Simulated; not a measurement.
**CH₃AlSSe: a spread of methods and bases**

Aim: run CH₃AlSSe under a spread of inputs, and see what each costs and gives.

The runs use an electronic-structure code, Gaussian basis; the settings change from run to run.

## 1. The geometry

The geometry comes from an earlier relaxation with PBE0-D4 in a triple-zeta def2 set; it is a stationary point, not always the lowest conformer.

7 atoms, charge 0, spin multiplicity 1.

Atoms are counted from 1 here; the program's logs count them from 0.

Bond lengths: Al1–C2 1.972 Å, Al1–S3 2.362 Å, Al1–H5 1.582 Å, Al1–H6 1.582 Å, C2–S3 1.660 Å, C2–Se4 1.831 Å, Se4–H7 1.471 Å. Angles: C2–Al1–S3 43.9°, C2–Al1–H5 116.4°, C2–Al1–H6 116.4°, S3–Al1–H5 114.0°, S3–Al1–H6 114.0°, H5–Al1–H6 125.1°, Al1–C2–S3 80.6°, Al1–C2–Se4 155.3°, S3–C2–Se4 124.1°, Al1–S3–C2 55.5°, C2–Se4–H7 95.4°.

## 2. r2SCANh/6-31G

Set apart from the defaults: atoms shaken by 0.15 Å, density fitting with cc-pVTZ-jkfit, D3(BJ) with three-body dispersion, relativity set to none.

The input, in.yaml:

```yaml
crystal:
  periodic: [false, false, false]
  atoms:
    - {symbol: Al, position_ang: [-0.801721, 0.984816, 0.706979]}
    - {symbol: C, position_ang: [0.304635, -0.807985, 0.116626]}
    - {symbol: S, position_ang: [0.290030, -0.987459, 1.924700]}
    - {symbol: Se, position_ang: [1.207520, -2.144131, -0.902016]}
    - {symbol: H, position_ang: [0.185486, 2.157053, 0.642546]}
    - {symbol: H, position_ang: [-2.125363, 0.890634, 0.278768]}
    - {symbol: H, position_ang: [0.774322, -1.219004, -2.147098]}
basis:
  gaussian: {orbitals: 6-31G, fitting: {mean_field: cc-pVTZ-jkfit}}
hamiltonian: {xc: {name: r2SCANh}, dispersion: d3bjatm, pseudopotentials: {relativity: none}}
output: {forces: true}
```

Run with:

```sh
$ dft run in.yaml --threads 2 --pin off --events-out ev --progress --plain --max-ram 4352MiB
```

Log, cut to the lines that bear on the results:

```text
Functional definition: r2SCANh
  name "r2SCANh"
  cite "Bursch, Neugebauer, Ehlert & Grimme, J. Chem. Phys. 156, 134105 (2022) doi:10.1063/5.0086040"
  cite "Furness, Kaplan, Ning, Perdew & Sun, J. Phys. Chem. Lett. 11, 8208 (2020) doi:10.1021/acs.jpclett.0c02405"
  cite "Furness, Kaplan, Ning, Perdew & Sun, J. Phys. Chem. Lett. 11, 9248 (2020) doi:10.1021/acs.jpclett.0c03077"
  parent r2scan
[...]
618 factors; integrals over basis functions are off by at most 3.6e-2 eV
[...]
mean field -83850.44739299 eV, -3081.4471058179 hartree, gradient 3.9e-5 eV, S^2 0.000000; 0 other end points of the search recorded, 0 dependent functions left out
[...]
reference -83850.44740521 eV, -3081.4471062668 hartree; 36, 36 occupied and 34, 34 virtual orbitals, 618 factors
Total energy: -83850.50740297 eV, -3081.4493111441 hartree
Atom 0 at    -0.801721     0.984816     0.706979 Å, force     4.269623    -1.823080     0.249913 eV/Å
Atom 1 at     0.304635    -0.807985     0.116626 Å, force    -0.189371     0.196462     2.208865 eV/Å
Atom 2 at     0.290030    -0.987459     1.924700 Å, force    -0.422659     0.585709    -1.172422 eV/Å
Atom 3 at     1.207520    -2.144131    -0.902016 Å, force    -1.041866     1.983958    -1.622364 eV/Å
Atom 4 at     0.185486     2.157053     0.642546 Å, force     0.499301     0.800423     0.211951 eV/Å
Atom 5 at    -2.125363     0.890634     0.278768 Å, force    -3.885520    -0.276174    -0.826726 eV/Å
Atom 6 at     0.774322    -1.219004    -2.147098 Å, force     0.770491    -1.467298     0.950784 eV/Å
Dipole moment:    -0.039870    -0.009238    -0.386408 e Å
```

Wall time 2.9 s (2 threads of Arm Neoverse V1, shared host).

Largest force 4.649 eV/Å, dipole 1.87 D.

## 3. MP2/6-31G

This run has charge +1, multiplicity 2, atoms shaken by 0.08 Å, the search for lower states set to off.

The input, in.yaml:

```yaml
crystal:
  periodic: [false, false, false]
  atoms:
    - {symbol: Al, position_ang: [-0.786019, 1.029246, 0.587951]}
    - {symbol: C, position_ang: [0.375662, -0.655828, -0.129601]}
    - {symbol: S, position_ang: [-0.016473, -0.851251, 1.752200]}
    - {symbol: Se, position_ang: [1.232905, -1.711718, -1.039971]}
    - {symbol: H, position_ang: [0.329989, 2.445681, 0.662396]}
    - {symbol: H, position_ang: [-2.289191, 1.004503, 0.193458]}
    - {symbol: H, position_ang: [0.940671, -1.007908, -2.112084]}
basis:
  gaussian: {orbitals: 6-31G}
total_charge: 1
magnetization: {spin_polarized: true, initial_magnetization: 1}
hamiltonian: {xc: {name: HF}}
correlation: {method: mp2}
scf: {lower_state_search: off}
output: {forces: true}
```

Launched as before.

Log, cut to the lines that bear on the results:

```text
Functional definition: HF
  name "HF"
  cite "Fock, Z. Phys. 61, 126 (1930) doi:10.1007/BF01340294"
  parent pbe
[...]
751 factors; integrals over basis functions are off by at most 3.9e-4 eV
[...]
mean field -83757.07205294 eV, -3078.0156253629 hartree, gradient 2.6e-6 eV, S^2 0.931313; 0 other end points of the search recorded, 0 dependent functions left out
20 core orbitals not correlated: weight in the atoms' cores, before any rotation towards them, 1.000 or more for the frozen orbitals, at most 0.000 for the correlated occupied ones
reference -83757.07205294 eV, -3078.0156253629 hartree; 16, 15 occupied and 34, 35 virtual orbitals, 751 factors
second order -9.71301613 eV of doubles, -0.00000000 eV of singles
[...]
Total energy: -83766.78506906 eV, -3078.3725721218 hartree
Atom 0 at    -0.786019     1.029246     0.587951 Å, force     1.516909     2.624871    -1.542211 eV/Å
Atom 1 at     0.375662    -0.655828    -0.129601 Å, force    -4.287059     4.553551     5.092946 eV/Å
Atom 2 at    -0.016473    -0.851251     1.752200 Å, force     0.780291    -1.353970     0.464023 eV/Å
Atom 3 at     1.232905    -1.711718    -1.039971 Å, force     4.267848    -6.366602     0.531663 eV/Å
Atom 4 at     0.329989     2.445681     0.662396 Å, force    -1.018757    -1.625804     0.132947 eV/Å
Atom 5 at    -2.289191     1.004503     0.193458 Å, force    -0.530858    -0.244432     0.086157 eV/Å
Atom 6 at     0.940671    -1.007908    -2.112084 Å, force    -0.728374     2.412386    -4.765526 eV/Å
Dipole moment:    -0.090074     0.069255    -0.017286 e Å
Checks for a lower state left out: starts, cluster_reference, orbital_swaps, neighbouring_geometries, increment
```

It took 3.3 s on 2 threads of Arm Neoverse V1, shared host.

Largest force 8.065 eV/Å, ⟨S²⟩ 0.931. The spin excess of 0.18 shows a contaminated determinant.

## 4. PBE0/def2-SVPD

Set apart from the defaults: the search for lower states set to full.

The input, in.yaml:

```yaml
crystal:
  periodic: [false, false, false]
  atoms:
    - {symbol: Al, position_ang: [-0.643215, 1.026831, 0.473445]}
    - {symbol: C, position_ang: [0.340690, -0.640521, 0.096048]}
    - {symbol: S, position_ang: [0.156448, -0.800848, 1.738255]}
    - {symbol: Se, position_ang: [1.191969, -1.865099, -0.966326]}
    - {symbol: H, position_ang: [0.227442, 2.339289, 0.619943]}
    - {symbol: H, position_ang: [-2.203360, 0.995845, 0.214416]}
    - {symbol: H, position_ang: [0.991226, -1.123596, -2.221381]}
basis:
  gaussian: {orbitals: def2-SVPD}
hamiltonian: {xc: {name: PBE0}}
scf: {lower_state_search: full}
```

The command is unchanged.

Log:

```text
Functional definition: PBE0
  name "PBE0"
  cite "Adamo & Barone, J. Chem. Phys. 110, 6158 (1999) doi:10.1063/1.478522"
  cite "Perdew, Burke & Ernzerhof, Phys. Rev. Lett. 77, 3865 (1996) doi:10.1103/PhysRevLett.77.3865"
  parent pbe
  parameter a = 0.25
  parameter kappa = 0.804
  parameter beta = 0.06672455060314922
  exchange = (1 - a)*pbe_x(kappa = kappa, mu = beta*pi^2/3) + a*exact_x
  correlation = pbe_c(beta = beta)
1355 factors; their error is unknown
mean field evaluation 1: about -83833.8391 eV, gradient 3.4e1 eV
mean field evaluation 2: about -83828.1540 eV, gradient 5.5e1 eV
mean field evaluation 4: about -83836.7823 eV, gradient 5.1e0 eV
mean field evaluation 8: about -83836.8645 eV, gradient 3.1e-2 eV
mean field evaluation 16: about -83837.1798 eV, gradient 3.8e-5 eV
mean field -83837.17982857 eV, -3080.9595318186 hartree, gradient 3.8e-5 eV, S^2 0.000000; 0 other end points of the search recorded, 0 dependent functions left out
reference -83837.17987968 eV, -3080.9595336965 hartree; 36, 36 occupied and 100, 100 virtual orbitals, 1355 factors
Total energy: -83837.17987968 eV, -3080.9595336965 hartree
```

Run time: 3.2 s. Hardware: 2 threads of Arm Neoverse V1, shared host; peak memory 0.31 GiB.

## 5. B97M-V/def2-TZVPD

Options: the search for lower states set to light.

Edit in.yaml of step 4 so:

```diff
@@ -11,4 +11,5 @@
 basis:
-  gaussian: {orbitals: def2-SVPD}
-hamiltonian: {xc: {name: PBE0}}
-scf: {lower_state_search: full}
+  gaussian: {orbitals: def2-TZVPD}
+hamiltonian: {xc: {name: B97M-V}}
+scf: {lower_state_search: light}
+output: {forces: true}
```

Same command.

Log, cut to the lines that bear on the results:

```text
Functional definition: B97M-V
  name "B97M-V"
  cite "Mardirossian & Head-Gordon, J. Chem. Phys. 142, 074111 (2015) doi:10.1063/1.4907719"
  cite "Becke, J. Chem. Phys. 107, 8554 (1997) doi:10.1063/1.475007"
  cite "Vydrov & Van Voorhis, J. Chem. Phys. 133, 244103 (2010) doi:10.1063/1.3521275"
  # Of w^i u^j: cxij and so on, Table III.
[...]
  gx(w, u) = cx00 + cx01*u + cx02*u^2 + (cx10 + cx11*u)*w
  gss(w, u) = css00 + css02*u^2 + css10*w + (css32*w^3 + css42*w^4)*u^2
  gos(w, u) = cos00 + cos01*u + cos03*u^3 + cos10*w + cos32*w^3*u^2
[...]
      + integral(e_c_pw_mod_opposite_spin*gos(b97_w_opposite, b97_u_opposite)) + vv10(b, c)
1307 factors; their error is unknown
[...]
mean field -83852.19905810 eV, -3081.5114783231 hartree, gradient 3.5e-5 eV, S^2 0.000000; 0 other end points of the search recorded, 0 dependent functions left out
[...]
reference -83852.19915277 eV, -3081.5114818022 hartree; 36, 36 occupied and 174, 174 virtual orbitals, 1307 factors
Total energy: -83852.19915277 eV, -3081.5114818022 hartree
Atom 0 at    -0.643215     1.026831     0.473445 Å, force     0.029526    -0.072370     0.065902 eV/Å
Atom 1 at     0.340690    -0.640521     0.096048 Å, force    -0.038550     0.105540    -0.127128 eV/Å
Atom 2 at     0.156448    -0.800848     1.738255 Å, force    -0.036977     0.039889     0.089062 eV/Å
Atom 3 at     1.191969    -1.865099    -0.966326 Å, force    -0.000426     0.015756    -0.044317 eV/Å
Atom 4 at     0.227442     2.339289     0.619943 Å, force    -0.065745    -0.068362    -0.020990 eV/Å
Atom 5 at    -2.203360     0.995845     0.214416 Å, force     0.094713     0.020466     0.006447 eV/Å
Atom 6 at     0.991226    -1.123596    -2.221381 Å, force     0.017458    -0.040919     0.031025 eV/Å
Dipole moment:     0.230033    -0.316168    -0.334412 e Å
```

It took 22 s on 2 threads of Arm Neoverse V1, shared host; peak memory 0.38 GiB.

Largest force 0.170 eV/Å, dipole 2.47 D.

## 6. wB97X-V/def2-mTZVP

Set apart from the defaults: charge -1, multiplicity 2, density fitting with def2-universal-jkfit.

Edit in.yaml of step 5 so:

```diff
@@ -11,5 +11,6 @@
 basis:
-  gaussian: {orbitals: def2-TZVPD}
-hamiltonian: {xc: {name: B97M-V}}
-scf: {lower_state_search: light}
+  gaussian: {orbitals: def2-mTZVP, fitting: {mean_field: def2-universal-jkfit}}
+total_charge: -1
+magnetization: {spin_polarized: true, initial_magnetization: 1}
+hamiltonian: {xc: {name: wB97X-V}}
 output: {forces: true}
```

The command is unchanged.

Log, cut to the lines that bear on the results:

```text
Functional definition: wB97X-V
  name "wB97X-V"
  cite "Mardirossian & Head-Gordon, Phys. Chem. Chem. Phys. 16, 9904 (2014) doi:10.1039/C3CP54374A"
  cite "Becke, J. Chem. Phys. 107, 8554 (1997) doi:10.1063/1.475007"
  cite "Vydrov & Van Voorhis, J. Chem. Phys. 133, 244103 (2010) doi:10.1063/1.3521275"
[...]
      + integral(e_c_pw_opposite_spin*poly(b97_u_opposite, cos0, cos1)) + vv10(b, c)
651 factors; integrals over basis functions are off by at most 7.1e-1 eV
651 factors; integrals over basis functions are off by at most 6.7e-7 eV
[...]
mean field -83859.15315675 eV, -3081.7670367350 hartree, gradient 3.9e-5 eV, S^2 0.755918; 0 other end points of the search recorded, 0 dependent functions left out
[...]
reference -83859.15315476 eV, -3081.7670366620 hartree; 37, 36 occupied and 71, 72 virtual orbitals, 651 factors
Total energy: -83859.15315476 eV, -3081.7670366620 hartree
Atom 0 at    -0.643215     1.026831     0.473445 Å, force     0.951726    -1.697666    -0.085321 eV/Å
Atom 1 at     0.340690    -0.640521     0.096048 Å, force    -0.724168     1.950172    -2.111739 eV/Å
Atom 2 at     0.156448    -0.800848     1.738255 Å, force    -0.407854    -0.143530     2.927717 eV/Å
Atom 3 at     1.191969    -1.865099    -0.966326 Å, force     0.586643    -0.860278    -0.677815 eV/Å
Atom 4 at     0.227442     2.339289     0.619943 Å, force    -0.105315     0.469017     0.051039 eV/Å
Atom 5 at    -2.203360     0.995845     0.214416 Å, force    -0.349081     0.334742     0.011223 eV/Å
Atom 6 at     0.991226    -1.123596    -2.221381 Å, force     0.048050    -0.052457    -0.115106 eV/Å
Dipole moment:     0.351891    -0.429041    -0.694312 e Å
```

Wall time 13 s (2 threads of Arm Neoverse V1, shared host); peak memory 0.55 GiB.

Largest force 2.964 eV/Å, ⟨S²⟩ 0.756.

(Continued in part 2 of 2.)
